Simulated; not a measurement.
# BaGaGeH: one candidate structure

Where does BaGaGeH go from the start given, SrCuSF type (P4/nmm, No. 129)?

Program: an electronic-structure code. Level of theory: DFT PBEsol, scalar-relativistic, plane waves, PAW. These are calculated values, not measurements.

### Step 1. The starting structure

It takes space group P4/nmm (No. 129, tetragonal). Conventional cell: a = 4.275 Å, b = 4.275 Å, c = 9.357 Å, α = 90.00°, β = 90.00°, γ = 90.00°. Ba (site symmetry 4mm) is surrounded by 4 Ga at 2.65 Å. Ga (site symmetry -4m2) has 4 Ba at 2.65 Å and 4 Ga at 3.02 Å in its first shell of neighbours. Around Ge (site symmetry 4mm) lie 4 H at 2.64 Å. H (site symmetry -4m2) has 4 Ge at 2.64 Å in its first shell of neighbours.

Coordinates:

```cif
data_structure
_symmetry_space_group_name_H-M 'P 1'
_symmetry_Int_Tables_number 1
_cell_length_a 4.2748
_cell_length_b 4.2748
_cell_length_c 9.3568
_cell_angle_alpha 90.000
_cell_angle_beta 90.000
_cell_angle_gamma 90.000
_cell_volume 170.99
loop_
_atom_site_label
_atom_site_type_symbol
_atom_site_fract_x
_atom_site_fract_y
_atom_site_fract_z
_atom_site_occupancy
Ba1 Ba 0.50000 0.00000 0.16770 1
Ba2 Ba 0.00000 0.50000 0.83230 1
Ga1 Ga 0.50000 0.50000 0.00000 1
Ga2 Ga 0.00000 0.00000 0.00000 1
Ge1 Ge 0.50000 0.00000 0.66480 1
Ge2 Ge 0.00000 0.50000 0.33520 1
H1 H 0.50000 0.50000 0.50000 1
H2 H 0.00000 0.00000 0.50000 1
```

This is candidate A: SrCuSF type (P4/nmm, No. 129).

### Step 2. Quick check of gap, pressure and forces (candidate A)

File input.yaml:

```yaml
crystal:
  lattice:
    - [4.2748051138, 0.0, 0.0]
    - [0.0, 4.2748051138, 0.0]
    - [0.0, 0.0, 9.3568092721]
  atoms:
    - { symbol: Ba, position: [0.5, 0.0, 0.1677] }
    - { symbol: Ba, position: [0.0, 0.5, 0.8323] }
    - { symbol: Ga, position: [0.5, 0.5, 0.0] }
    - { symbol: Ga, position: [0.0, 0.0, 0.0] }
    - { symbol: Ge, position: [0.5, 0.0, 0.6648] }
    - { symbol: Ge, position: [0.0, 0.5, 0.3352] }
    - { symbol: H, position: [0.5, 0.5, 0.5] }
    - { symbol: H, position: [0.0, 0.0, 0.5] }
basis:
  ecutwfc: 420
kpoints:
  mp_grid: { grid: [4, 4, 2] }
hamiltonian:
  xc: pbesol
scf:
  occupations: { method: gaussian, width: 0.1 }
  lower_state_search: "off"
output:
  forces: true
  stress: true
  eigenvalues: true
```

Run with:

```sh
dft run input.yaml --threads 1 --pin off --max-ram 2560MiB --backend cpu --events-out ev --progress --plain --runs-dir out
```

Standard output (excerpt; [...] marks lines left out):

```text
Warning: RAYON_NUM_THREADS=1 ignored (pool sized by the plan → 1); use --threads N
[...]
Pseudopotentials: kind: paw
Pseudopotential: Ba, paw, valence charge 10, recommended cutoff 420 eV (normal), Ba.paw
Pseudopotential: Ga, paw, valence charge 13, recommended cutoff 420 eV (normal), Ga.paw
Pseudopotential: Ge, paw, valence charge 14, recommended cutoff 420 eV (normal), Ge.paw
Pseudopotential: H, paw, valence charge 1, recommended cutoff 420 eV (normal), H.paw
Functional definition: PBEsol
[...]
Crystal: 8 atoms, lattice volume = 170.986 Å³
Basis set: ecut = 420 eV, 3359 PW (Γ), exchange–correlation on 60×60×128 points (8 copies of the dense FFT grid, shifted against one another)
Bands: 46, of which v1, the nominal top of the filled ones, is band 38 counted from 1 (37 counted from 0)
Symmetry: 16 space group operations
Space group: P4/nmm (ITA 129), of the structure as read, at distance tolerance 5.6e-5 Å
k-points: 12 of 32
[...]
SCF iter   1: F=—  HF=-27742.269920 eV  |F-HF|=—  |Δ(HF+E_count)|=         —  Δρ=9.51e-3  dr2=1.46e0  ethr=1.77e-3  ⟨swp⟩=9.8  Hψ=2674  notcnv=0
[...]
SCF iter   8: F=-27742.133106 eV  HF=-27742.133106 eV  |F-HF|=5.72e-9  |Δ(HF+E_count)|=   5.25e-8  Δρ=3.87e-6  dr2=2.76e-8  ethr=1.32e-10  ⟨swp⟩=10.9  Hψ=2466  notcnv=0
[...]
SCF converged after 8 iterations
Free energy (F): -27742.133106 eV
[...]
E sigma→0 (E₀):  -27742.122084 eV
Entropy (-TS):   -0.022044 eV (-2.756 meV/atom)
Fermi energy:    8.235243 eV
[...]
--- Forces (eV/Å), atoms counted from 1 ---
  atom   1  Ba     0.00000000     0.00000000     6.65428805
  atom   2  Ba     0.00000000     0.00000000    -6.65428805
  atom   3  Ga     0.00000000     0.00000000     0.00000000
  atom   4  Ga     0.00000000     0.00000000     0.00000000
  atom   5  Ge     0.00000000     0.00000000    -0.66951157
  atom   6  Ge     0.00000000     0.00000000     0.66951157
  atom   7  H      0.00000000     0.00000000    -0.00000000
  atom   8  H      0.00000000     0.00000000    -0.00000000
[...]
--- Stress (GPa, compression-positive) ---
       12.271478       0.000000       0.000000
        0.000000      12.271478       0.000000
        0.000000       0.000000       8.771523
  P = ⅓ Tr σ = 11.1048 GPa (111.048 kbar)
--- Band table (eV; the first three rows and the last of 12) ---
[...]
```

It took 10 s on 1 thread of Arm Neoverse V1, shared host; peak memory 0.45 GiB.

From the probe: pressure 11.1 GPa, largest force 6.65 eV/Å, gap on this mesh none (metal). Stress or forces are large, so a loose relaxation on a coarse mesh comes first.

### Step 3. Coarse relaxation (candidate A)

input.yaml, as its differences from that of step 2:

```diff
@@ -27 +27,6 @@
   eigenvalues: true
+relax:
+  adjacent_minimum: "off"
+  f_tol: 0.04
+  max_steps: 70
+  cell: { stress_tol: 0.4 }
```

Run with:

```sh
dft run input.yaml --threads 1 --pin off --max-ram 2560MiB --backend cpu --events-out ev --progress --plain --runs-dir out
```

Standard output:

```text
Warning: RAYON_NUM_THREADS=1 ignored (pool sized by the plan → 1); use --threads N
Engine: dft, aarch64-unknown-linux-gnu
[... 6 set-up lines as earlier in the session ...]
  exchange = pbesol_x
  correlation = pbesol_c
Crystal: 8 atoms, lattice volume = 170.986 Å³
Basis set: ecut = 420 eV, 3359 PW (Γ), exchange–correlation on 60×60×128 points (8 copies of the dense FFT grid, shifted against one another)
Bands: 46, of which v1, the nominal top of the filled ones, is band 38 counted from 1 (37 counted from 0)
[... 2 set-up lines as earlier in the session ...]
k-points: 12 of 32
Non-local potential: Ba, projectors of the file, l = 0: 3, l = 1: 2, l = 2: 2, l = 3: 2
Non-local potential: Ga, projectors of the file, l = 0: 2, l = 1: 2, l = 2: 3, l = 3: 1
Non-local potential: Ge, projectors of the file, l = 0: 2, l = 1: 2, l = 2: 3, l = 3: 1
Non-local potential: H, projectors of the file, l = 0: 2, l = 1: 1
PAW form: soft (Blöchl's): semilocal exchange-correlation on the pseudo side does not see the compensation charge
PAW frozen core: Ba, regenerated for the run's functional, and the local potential with it (the file was generated under x = pbe(κ = 0.804, μ = 0.2195149727645171), c = pbe(β = 0.06672455060314922))
PAW frozen core: Ga, regenerated for the run's functional, and the local potential with it (the file was generated under x = pbe(κ = 0.804, μ = 0.2195149727645171), c = pbe(β = 0.06672455060314922))
PAW frozen core: Ge, regenerated for the run's functional, and the local potential with it (the file was generated under x = pbe(κ = 0.804, μ = 0.2195149727645171), c = pbe(β = 0.06672455060314922))
PAW one-centre angular grid: Ba, 194 points (default); XC on 64 Gauss nodes
PAW one-centre angular grid: Ga, 590 points (default); XC on 64 Gauss nodes
PAW one-centre angular grid: Ge, 590 points (default); XC on 64 Gauss nodes
PAW one-centre angular grid: H, 110 points (default); XC on 64 Gauss nodes
Initial density: superposition of atomic densities (neutral atoms: chi_scale 0, normalization atom), corrected by the library's trained network
Initial wavefunctions: pseudopotential atomic-orbital guess
Functional: x = pbesol(κ = 0.804, μ = 0.12345679012345678), c = pbesol(β = 0.046)
SCF iter   1: F=—  HF=-27742.269920 eV  |F-HF|=—  |Δ(HF+E_count)|=         —  Δρ=9.51e-3  dr2=1.46e0  ethr=1.77e-3  ⟨swp⟩=9.8  Hψ=2674  notcnv=0
preconditioner: auto → LDOS  [metal: Δε(μ)=0.025 eV  Ē_g=12.030 eV  σ=0.100 eV  W_gap=0.14  n_scr=38 (ndim 8)  ℏωp=20.5 eV  f_vac=0.012  D(μ)=4.66/eV (n_scr^D=38)  β→1.0]
SCF iter   2: F=—  HF=-27742.141385 eV  |F-HF|=—  |Δ(HF+E_count)|=   1.29e-1  Δρ=3.21e-3  dr2=3.90e-2  ethr=1.77e-3  ⟨swp⟩=2.2  Hψ=712  notcnv=0  defer=23
SCF iter   3: F=—  HF=-27742.144608 eV  |F-HF|=—  |Δ(HF+E_count)|=   3.22e-3  Δρ=3.43e-3  dr2=1.67e-2  ethr=5.14e-5  ⟨swp⟩=2.0  Hψ=1021  notcnv=0  defer=27
SCF iter   4: F=—  HF=-27742.133268 eV  |F-HF|=—  |Δ(HF+E_count)|=   1.13e-2  Δρ=4.46e-4  dr2=4.13e-4  ethr=2.20e-5  ⟨swp⟩=2.0  Hψ=970  notcnv=0  defer=27
SCF iter   5: F=—  HF=-27742.133114 eV  |F-HF|=—  |Δ(HF+E_count)|=   1.54e-4  Δρ=1.55e-4  dr2=3.62e-5  ethr=5.43e-7  ⟨swp⟩=2.0  Hψ=839  notcnv=0  defer=27
SCF iter   6: F=—  HF=-27742.133106 eV  |F-HF|=—  |Δ(HF+E_count)|=   8.47e-6  Δρ=4.74e-5  dr2=5.85e-6  ethr=4.76e-8  ⟨swp⟩=2.0  Hψ=979  notcnv=0  defer=27
SCF iter   7: F=—  HF=-27742.133106 eV  |F-HF|=—  |Δ(HF+E_count)|=   1.92e-7  Δρ=1.65e-5  dr2=4.80e-7  ethr=7.70e-9  ⟨swp⟩=2.0  Hψ=953  notcnv=0  defer=27
SCF iter   8: F=-27742.133106 eV  HF=-27742.133106 eV  |F-HF|=5.72e-9  |Δ(HF+E_count)|=   5.25e-8  Δρ=3.87e-6  dr2=2.76e-8  ethr=1.32e-10  ⟨swp⟩=10.9  Hψ=2466  notcnv=0
SCF 1 converged in 8 iterations: F = -27742.133106 eV  dr2 = 2.76e-8
relax step   1: F+E_penalty+E_count = -27742.13310602 eV  Δ(F+E_penalty+E_count) = +0.000e0 eV  max|allowed force component| = 6.654e0 eV/Å  Δτ_max = 0.0000 Å  P = +11.105 GPa  Ω = 170.986 Å³  (8 SCF iters, dr2 threshold 1.00e-7 eV, accepted)
[... from here on, the SCF cycles and remarks between the steps are left out ...]
relax step   2: F+E_penalty+E_count = -27744.49981778 eV  Δ(F+E_penalty+E_count) = -2.367e0 eV  max|allowed force component| = 4.188e0 eV/Å  Δτ_max = 0.1950 Å  P = +4.781 GPa  Ω = 176.080 Å³  energy of the carried Pulay correction = -9.523e-4 eV  (10 SCF iters, dr2 threshold 8.00e-7 eV, accepted)
relax step   3: F+E_penalty+E_count = -27745.90877626 eV  Δ(F+E_penalty+E_count) = -1.409e0 eV  max|allowed force component| = 2.815e0 eV/Å  Δτ_max = 0.1947 Å  P = +1.745 GPa  Ω = 176.319 Å³  energy of the carried Pulay correction = -9.962e-4 eV  (10 SCF iters, dr2 threshold 8.00e-7 eV, accepted)
relax step   4: F+E_penalty+E_count = -27746.86135962 eV  Δ(F+E_penalty+E_count) = -9.526e-1 eV  max|allowed force component| = 1.921e0 eV/Å  Δτ_max = 0.1949 Å  P = +0.360 GPa  Ω = 174.570 Å³  energy of the carried Pulay correction = -6.728e-4 eV  (10 SCF iters, dr2 threshold 8.00e-7 eV, accepted)
relax step   5: F+E_penalty+E_count = -27747.64967126 eV  Δ(F+E_penalty+E_count) = -7.883e-1 eV  max|allowed force component| = 1.637e0 eV/Å  Δτ_max = 0.1949 Å  P = -0.448 GPa  Ω = 171.929 Å³  energy of the carried Pulay correction = -1.783e-4 eV  (9 SCF iters, dr2 threshold 8.00e-7 eV, accepted)
relax step   6: F+E_penalty+E_count = -27748.35247982 eV  Δ(F+E_penalty+E_count) = -7.028e-1 eV  max|allowed force component| = 1.293e0 eV/Å  Δτ_max = 0.1949 Å  P = -0.491 GPa  Ω = 168.538 Å³  energy of the carried Pulay correction = +4.677e-4 eV  (9 SCF iters, dr2 threshold 8.00e-7 eV, accepted)
relax step   7: F+E_penalty+E_count = -27748.84780576 eV  Δ(F+E_penalty+E_count) = -4.953e-1 eV  max|allowed force component| = 7.852e-1 eV/Å  Δτ_max = 0.2000 Å  P = -0.225 GPa  Ω = 166.751 Å³  energy of the carried Pulay correction = +8.136e-4 eV  (9 SCF iters, dr2 threshold 8.00e-7 eV, accepted)
relax step   8: F+E_penalty+E_count = -27749.40886525 eV  Δ(F+E_penalty+E_count) = -5.611e-1 eV  max|allowed force component| = 1.505e0 eV/Å  Δτ_max = 0.1937 Å  P = +0.132 GPa  Ω = 165.233 Å³  energy of the carried Pulay correction = +1.110e-3 eV  (9 SCF iters, dr2 threshold 8.00e-7 eV, accepted)
relax step   9: F+E_penalty+E_count = -27750.08122231 eV  Δ(F+E_penalty+E_count) = -6.724e-1 eV  max|allowed force component| = 1.941e0 eV/Å  Δτ_max = 0.1952 Å  P = -0.533 GPa  Ω = 164.741 Å³  energy of the carried Pulay correction = +1.207e-3 eV  (9 SCF iters, dr2 threshold 8.00e-7 eV, accepted)
relax step  10: F+E_penalty+E_count = -27750.88414654 eV  Δ(F+E_penalty+E_count) = -8.029e-1 eV  max|allowed force component| = 2.111e0 eV/Å  Δτ_max = 0.1952 Å  P = -1.062 GPa  Ω = 163.532 Å³  energy of the carried Pulay correction = +1.446e-3 eV  (7 SCF iters, dr2 threshold 8.00e-7 eV, accepted)
relax step  11: F+E_penalty+E_count = -27751.75858254 eV  Δ(F+E_penalty+E_count) = -8.744e-1 eV  max|allowed force component| = 2.291e0 eV/Å  Δτ_max = 0.1952 Å  P = -1.112 GPa  Ω = 161.769 Å³  energy of the carried Pulay correction = +1.797e-3 eV  (7 SCF iters, dr2 threshold 8.00e-7 eV, accepted)
relax step  12: F+E_penalty+E_count = -27752.57206540 eV  Δ(F+E_penalty+E_count) = -8.135e-1 eV  max|allowed force component| = 1.979e0 eV/Å  Δτ_max = 0.1952 Å  P = -1.115 GPa  Ω = 159.990 Å³  energy of the carried Pulay correction = +2.155e-3 eV  (7 SCF iters, dr2 threshold 8.00e-7 eV, accepted)
relax step  13: F+E_penalty+E_count = -27753.16930418 eV  Δ(F+E_penalty+E_count) = -5.972e-1 eV  max|allowed force component| = 1.440e0 eV/Å  Δτ_max = 0.1954 Å  P = -0.370 GPa  Ω = 157.614 Å³  energy of the carried Pulay correction = +2.640e-3 eV  (8 SCF iters, dr2 threshold 8.00e-7 eV, accepted)
relax step  14: F+E_penalty+E_count = -27753.57886878 eV  Δ(F+E_penalty+E_count) = -4.096e-1 eV  max|allowed force component| = 7.924e-1 eV/Å  Δτ_max = 0.2000 Å  P = +0.100 GPa  Ω = 157.342 Å³  energy of the carried Pulay correction = +2.696e-3 eV  (7 SCF iters, dr2 threshold 8.00e-7 eV, accepted)
relax step  15: F+E_penalty+E_count = -27753.71927499 eV  Δ(F+E_penalty+E_count) = -1.404e-1 eV  max|allowed force component| = 1.478e-1 eV/Å  Δτ_max = 0.2000 Å  P = +1.083 GPa  Ω = 158.257 Å³  energy of the carried Pulay correction = +2.508e-3 eV  (7 SCF iters, dr2 threshold 8.00e-7 eV, accepted)
relax step  16: F+E_penalty+E_count = -27753.73620867 eV  Δ(F+E_penalty+E_count) = -1.693e-2 eV  max|allowed force component| = 1.757e-1 eV/Å  Δτ_max = 0.0793 Å  P = -0.500 GPa  Ω = 164.189 Å³  energy of the carried Pulay correction = +1.316e-3 eV  (7 SCF iters, dr2 threshold 8.00e-7 eV, accepted)
relax step  17: F+E_penalty+E_count = -27753.74049669 eV  Δ(F+E_penalty+E_count) = -4.288e-3 eV  max|allowed force component| = 2.393e-1 eV/Å  Δτ_max = 0.0891 Å  P = -0.895 GPa  Ω = 166.710 Å³  energy of the carried Pulay correction = +8.214e-4 eV  (7 SCF iters, dr2 threshold 8.00e-7 eV, accepted)
relax step  18: F+E_penalty+E_count = -27753.76233907 eV  Δ(F+E_penalty+E_count) = -2.184e-2 eV  max|allowed force component| = 3.290e-2 eV/Å  Δτ_max = 0.0518 Å  P = +0.375 GPa  Ω = 162.642 Å³  energy of the carried Pulay correction = +1.623e-3 eV  (6 SCF iters, dr2 threshold 8.00e-7 eV, accepted)
relax step  19: F+E_penalty+E_count = -27753.76124032 eV  Δ(F+E_penalty+E_count) = +1.099e-3 eV  max|allowed force component| = 3.285e-2 eV/Å  Δτ_max = 0.0000 Å  P = +0.376 GPa  Ω = 162.642 Å³  stress off target by 4.01e-1 GPa  SCF on the basis re-selected at this cell (its energy is not comparable with the rows above)  (5 SCF iters)
relax step  20: F+E_penalty+E_count = -27753.76237771 eV  Δ(F+E_penalty+E_count) = -1.137e-3 eV  max|allowed force component| = 7.173e-3 eV/Å  Δτ_max = 0.0047 Å  P = -0.018 GPa  Ω = 163.867 Å³  energy of the carried Pulay correction = -2.676e-4 eV  (5 SCF iters, dr2 threshold 4.01e-7 eV, accepted)
relax step  21: F+E_penalty+E_count = -27753.76265168 eV  Δ(F+E_penalty+E_count) = -2.740e-4 eV  max|allowed force component| = 7.083e-3 eV/Å  Δτ_max = 0.0000 Å  P = -0.017 GPa  Ω = 163.867 Å³  stress off target by 4.46e-2 GPa  SCF on the basis re-selected at this cell (its energy is not comparable with the rows above)  (4 SCF iters)
basis re-selected at this cell: Δ(F+E_penalty+E_count) = -2.740e-4 eV, ΔP = +0.000 GPa vs the last step (what re-selecting the basis moved, of the pressure what is left beyond the Pulay correction that the steps carried, after the strain that the cell walked since its last selection, with what the two solves' SCF thresholds leave and, on support functions, any second-order correction that the steps lacked; it is no measure of the basis error at this ecutwfc). This SCF's stress stands 4.46e-2 GPa from its target on what of the cell is left free (relax.cell.stress_tol is 4.00e-1 GPa) and its largest allowed force component is 7.08e-3 eV/Å (relax.f_tol is 4.00e-2 eV/Å): within both
SCF converged after 4 iterations
Free energy (F): -27753.762652 eV
Harris-Foulkes:  -27753.762652 eV  (|F-HF|=7.49e-10)
Internal energy: -27753.756284 eV  (E = F + TS)
E sigma→0 (E₀):  -27753.759468 eV
Entropy (-TS):   -0.006367 eV (-0.796 meV/atom)
Fermi energy:    8.757154 eV
--- Per-component energies (eV) ---
  E_band       = -437.059099
  E_kinetic    = 820.215219
  E_local      = -11515.023684  (includes V_loc(G=0)·N_el)
  E_nonlocal   = 1805.271401
  E_hartree    = 5254.240286
  E_xc         = -641.242072
  E_vxc        = -543.451787  (∫ρ·V_xc dr)
  E_paw        = -18132.386302  (= ΣΔE_a)
  E_vpaw       = -1512.547917  (= ΣTr[D̂ρ^β])
  E_aug_tail   = -0.001898  (compensation charges beyond the density's cutoff)
  E_ewald      = -5348.693929
  E_core_change = 3.864694  (= ΣΔE_core)
  E_smearing   = -0.006367  (= −TS)
  E_closure    = -0.000000  (closes the sum)
  Σ components = -27753.762652   (vs F -27753.762652, Δ=0.00e0)
--- Forces (eV/Å), atoms counted from 1 ---
  atom   1  Ba     0.00000000     0.00000000     0.00653108
  atom   2  Ba     0.00000000     0.00000000    -0.00653108
  atom   3  Ga     0.00000000     0.00000000     0.00000000
  atom   4  Ga     0.00000000     0.00000000     0.00000000
  atom   5  Ge     0.00000000     0.00000000    -0.00708335
  atom   6  Ge     0.00000000     0.00000000     0.00708335
  atom   7  H      0.00000000     0.00000000     0.00000000
  atom   8  H      0.00000000     0.00000000     0.00000000
  max |Σ_I F_I| component: 1.73e-18 eV/Å
--- Stress (GPa, compression-positive) ---
       -0.044632       0.000000       0.000000
        0.000000      -0.044632       0.000000
        0.000000       0.000000       0.037692
  P = ⅓ Tr σ = -0.0172 GPa (-0.172 kbar)
--- Band table (eV; the first three rows and the last of 12) ---
  k-point 0: bands = ["-18.2062", "-18.1286", "-15.1966", "-15.1951", "-15.1931", "-15.1931", "-15.1908", "-15.1908", "-15.1897", "-15.1880", "-15.1794", "-15.1788", "-6.0335", "-6.0090", "-5.9291", "-5.9291", "-5.9244", "-5.8528", "-5.8528", "-5.8296", "-5.8134", "-5.7462", "-4.0213", "-3.4446", "-3.4120", "-3.4120", "-3.2012", "-3.2012", "-1.7424", "0.8507", "4.4895", "5.7843", "6.1822", "6.1822", "6.7436", "6.9055", "8.1003", "9.1201", "9.1201", "9.5298", "9.5704", "12.4171", "12.4171", "12.4982", "13.2551", "13.5085"]
[... 3 lines left out ...]
--- Relaxed structure (19 steps of the walk, 19 accepted, 2 SCFs on fresh bases) ---
  F+E_penalty+E_count = -27753.76265168 eV   max|allowed force component| = 7.083e-3 eV/Å   (the final SCF, on the basis selected at the relaxed cell)
  cell:  # Å, volume = 163.8672 Å³
    - [4.390071198063994, 2.2249892948200762e-34, 0.0]
    - [-1.4833261965467176e-34, 4.390071198063994, 0.0]
    - [0.0, 0.0, 8.502542204762483]
  atoms:
    - { symbol: Ba, position: [0.5, 1.1521744731813343e-36, 0.3382162374724178] }
    - { symbol: Ba, position: [-3.188629105430615e-34, 0.5, 0.6617837625275821] }
    - { symbol: Ga, position: [0.5, 0.5, -4.403176484242099e-19] }
    - { symbol: Ga, position: [4.691254356021483e-34, -4.479456364707379e-36, -4.4031764842421e-19] }
    - { symbol: Ge, position: [0.5, 1.1370504645834878e-35, 0.8264889118076604] }
    - { symbol: Ge, position: [2.4710498938577394e-34, 0.5, 0.17351108819233935] }
    - { symbol: H, position: [0.5, 0.5, 0.49999999999999994] }
    - { symbol: H, position: [-4.886477808822219e-34, -4.4956803012032506e-35, 0.49999999999999994] }
```

Run time: 4.2 min. Hardware: 1 thread of Arm Neoverse V1, shared host; peak memory 0.5 GiB.

Step by step:

```
step  energy from step 1 (eV/cell)  largest force component (eV/Å)  pressure (GPa)  volume (Å³)
   1                        0.0000                          6.6543           11.10       170.99
   2                       -2.3667                          4.1877            4.78       176.08
   3                       -3.7757                          2.8153            1.75       176.32
   4                       -4.7283                          1.9208            0.36       174.57
   5                       -5.5166                          1.6367           -0.45       171.93
   6                       -6.2194                          1.2931           -0.49       168.54
   7                       -6.7147                          0.7852           -0.23       166.75
   8                       -7.2758                          1.5048            0.13       165.23
   9                       -7.9481                          1.9407           -0.53       164.74
  10                       -8.7510                          2.1112           -1.06       163.53
  11                       -9.6255                          2.2915           -1.11       161.77
  12                      -10.4390                          1.9791           -1.12       159.99
  13                      -11.0362                          1.4401           -0.37       157.61
  14                      -11.4458                          0.7924            0.10       157.34
  15                      -11.5862                          0.1478            1.08       158.26
  16                      -11.6031                          0.1757           -0.50       164.19
  17                      -11.6074                          0.2393           -0.89       166.71
  18                      -11.6292                          0.0329            0.38       162.64
  19                      -11.6281                          0.0329            0.38       162.64
  20                      -11.6293                          0.0072           -0.02       163.87
  21                      -11.6295                          0.0071           -0.02       163.87
```

Step 1 is the start. Steps 19, 21 each repeat the geometry before them on a plane-wave basis chosen anew, so the energy can jump there without any move.

|  | before | after | change |
| --- | --- | --- | --- |
| a (Å) | 4.275 | 4.390 | +2.7 % |
| b (Å) | 4.275 | 4.390 | +2.7 % |
| c (Å) | 9.357 | 8.503 | -9.1 % |
| volume (Å³/atom) | 21.37 | 20.48 | -4.2 % |
| shortest distance (Å) | 2.636 | 2.590 | -1.7 % |
| space group (0.01 Å) | P4/nmm | P4/nmm | same |

Forces and stress were held to the start's 16 operations: a distortion of lower symmetry was not tested.

(Continued in part 2 of 2.)
